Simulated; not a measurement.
**Molecular dynamics of NaCuI$_{3}$O$_{9}$**

Input file:

```yaml
accuracy: low
crystal:
  lattice:
    - [7.555515, 0.0, 0.0]
    - [1.284073, 7.95264, 0.0]
    - [2.466457, 2.489042, 7.722226]
  atoms:
    - { symbol: Na, position: [0.74808725, 0.7802687, 0.79616036] }
    - { symbol: Na, position: [0.40408548, 0.19976534, 0.12750971] }
    - { symbol: Cu, position: [-0.00609296, 0.02683589, 0.49104131] }
    - { symbol: Cu, position: [-0.00808435, -0.03898025, 0.02642463] }
    - { symbol: I, position: [0.29220549, 0.23863096, 0.59528647] }
    - { symbol: I, position: [0.69961709, 0.7826265, 0.39975563] }
    - { symbol: I, position: [0.29016345, 0.71954816, 0.23786123] }
    - { symbol: I, position: [0.24763519, 0.66599835, 0.77855149] }
    - { symbol: I, position: [0.78443889, 0.3757721, 0.19836342] }
    - { symbol: I, position: [0.74392954, 0.26422564, 0.76450178] }
    - { symbol: O, position: [0.48587649, 0.77013832, 0.67448661] }
    - { symbol: O, position: [0.50403005, 0.30803785, 0.82370894] }
    - { symbol: O, position: [0.68923419, 0.54226353, 0.47325586] }
    - { symbol: O, position: [0.74038358, 0.49971363, 0.98914102] }
    - { symbol: O, position: [0.2167319, 0.57427727, 0.00674413] }
    - { symbol: O, position: [0.53926932, 0.74411138, 0.16712927] }
    - { symbol: O, position: [0.21093942, 0.21048332, 0.40938277] }
    - { symbol: O, position: [0.82922194, 0.85585287, 0.51354594] }
    - { symbol: O, position: [0.74429988, 0.13789009, 0.63050809] }
    - { symbol: O, position: [0.23200262, 0.93030936, 0.06104197] }
    - { symbol: O, position: [0.25126028, 0.84902403, 0.39851464] }
    - { symbol: O, position: [0.97198542, 0.21930348, 0.15190938] }
    - { symbol: O, position: [0.89980799, 0.75221207, 0.20089589] }
    - { symbol: O, position: [0.0924949, 0.19127963, 0.77404403] }
    - { symbol: O, position: [0.61631698, 0.21561133, 0.37251087] }
    - { symbol: O, position: [0.76148845, 0.06497099, 0.97301782] }
    - { symbol: O, position: [0.06151866, 0.85474388, 0.77678518] }
    - { symbol: O, position: [0.28996842, 0.48808551, 0.52547861] }
basis:
  ecutwfc: 420.0
kpoints:
  mp_grid: { grid: [2, 2, 2] }
hamiltonian:
  xc: pbe
scf:
  occupations: { method: fermi_dirac, width: 0.05 }
  lower_state_search: "off"
md:
  timestep: 1
  n_steps: 140
  ensemble: nvt_langevin
  temperature: 1920.0
  initial_velocities: maxwell_boltzmann
  seed: 179963
  friction: 0.005
```

Launched with:

```bash
$ dft run input.yaml --threads 4 --pin off --max-ram 10240MiB --backend cpu --events-out ev --progress --plain --runs-dir out
```

It goes on from the last frame of an earlier run, with new velocities.

Output, in part (step lines):

```
md step     0: t =     0.00 fs  T =  1851.4 K  F+E_penalty+E_count = -71480.54927501 eV  E_kin = 6.700838 eV  (22 SCF iters)
md step     1: t =     1.00 fs  T =  1929.8 K  F+E_penalty+E_count = -71480.60284845 eV  E_kin = 6.984630 eV  (21 SCF iters)
md step     2: t =     2.00 fs  T =  1922.8 K  F+E_penalty+E_count = -71480.60842184 eV  E_kin = 6.959235 eV  (21 SCF iters)
md step     3: t =     3.00 fs  T =  1834.4 K  F+E_penalty+E_count = -71480.56375927 eV  E_kin = 6.639097 eV  (20 SCF iters)
md step     4: t =     4.00 fs  T =  1867.4 K  F+E_penalty+E_count = -71480.46868917 eV  E_kin = 6.758730 eV  (19 SCF iters)
md step     5: t =     5.00 fs  T =  1815.5 K  F+E_penalty+E_count = -71480.32649037 eV  E_kin = 6.570970 eV  (11 SCF iters)
md step     6: t =     6.00 fs  T =  1712.6 K  F+E_penalty+E_count = -71480.15169429 eV  E_kin = 6.198310 eV  (13 SCF iters)
md step     7: t =     7.00 fs  T =  1611.9 K  F+E_penalty+E_count = -71479.96237073 eV  E_kin = 5.833798 eV  (12 SCF iters)
[... lines left out ...]
md step   140: t =   140.00 fs  T =  1431.5 K  F+E_penalty+E_count = -71478.17268965 eV  E_kin = 5.180851 eV  (17 SCF iters)
```

The steps, from the saved trajectory:

```csv
time (fs),T (K),potential energy less start (eV)
0.0,1851,0.000
4.0,1867,0.081
8.0,1626,0.775
12.0,1444,1.191
16.0,1480,0.840
20.0,1523,0.515
24.0,1607,0.625
28.0,1609,0.959
32.0,1665,0.991
36.0,1579,0.758
40.0,1587,0.724
44.0,1597,0.992
48.0,1462,1.262
52.0,1591,1.268
56.0,1639,1.042
60.0,1584,0.909
64.0,1688,1.178
68.0,1511,1.786
72.0,1431,1.942
76.0,1501,1.817
80.0,1462,1.918
84.0,1607,1.920
88.0,1726,1.856
92.0,1485,1.969
96.0,1547,2.115
100.0,1575,2.087
104.0,1575,2.052
108.0,1441,2.199
112.0,1274,2.532
116.0,1283,2.813
120.0,1361,2.996
124.0,1340,3.057
128.0,1409,2.894
132.0,1424,2.613
136.0,1404,2.425
140.0,1431,2.377
```

The run went to its last step. The mean temperature of the second half is 24 % below the set value. A run of 0.14 ps of so small a system gives no equilibrium averages. Limits of this set-up: coarse k mesh, low accuracy level.

Mean squared displacements from the first frame to the last, about the centre of mass: Na 2.95 Å², Cu 0.30 Å², I 0.12 Å², O 0.43 Å².

Last frame:

```xyz
28
Lattice="7.5555 0.0000 0.0000 1.2841 7.9526 0.0000 2.4665 2.4890 7.7222" Properties=species:S:1:pos:R:3
Na 7.421 9.217 7.007
Na 2.533 2.809 0.235
Cu 1.238 1.153 4.262
Cu 0.467 0.007 0.065
I 4.257 3.023 4.658
I 7.469 6.982 3.255
I 3.485 6.231 2.273
I 4.568 7.436 5.822
I 6.927 3.680 1.368
I 7.807 3.988 6.047
O 5.985 8.514 5.392
O 6.088 3.950 6.809
O 6.746 5.503 4.180
O 9.344 5.992 7.156
O 2.621 5.024 -0.090
O 5.034 5.883 1.229
O 2.894 1.840 4.034
O 8.776 7.520 4.441
O 7.303 2.728 4.853
O 3.236 7.645 1.015
O 4.377 7.395 3.572
O 7.889 2.049 1.566
O 8.662 6.068 2.138
O 3.173 3.549 6.289
O 5.420 3.184 2.379
O 8.431 3.061 7.623
O 3.121 8.603 6.174
O 3.559 4.654 4.135
```

Time of the run: 16 min on 4 threads of Intel(R) Xeon(R) 6975P-C (Granite Rapids) (shared host), peak memory 2.3 GiB.
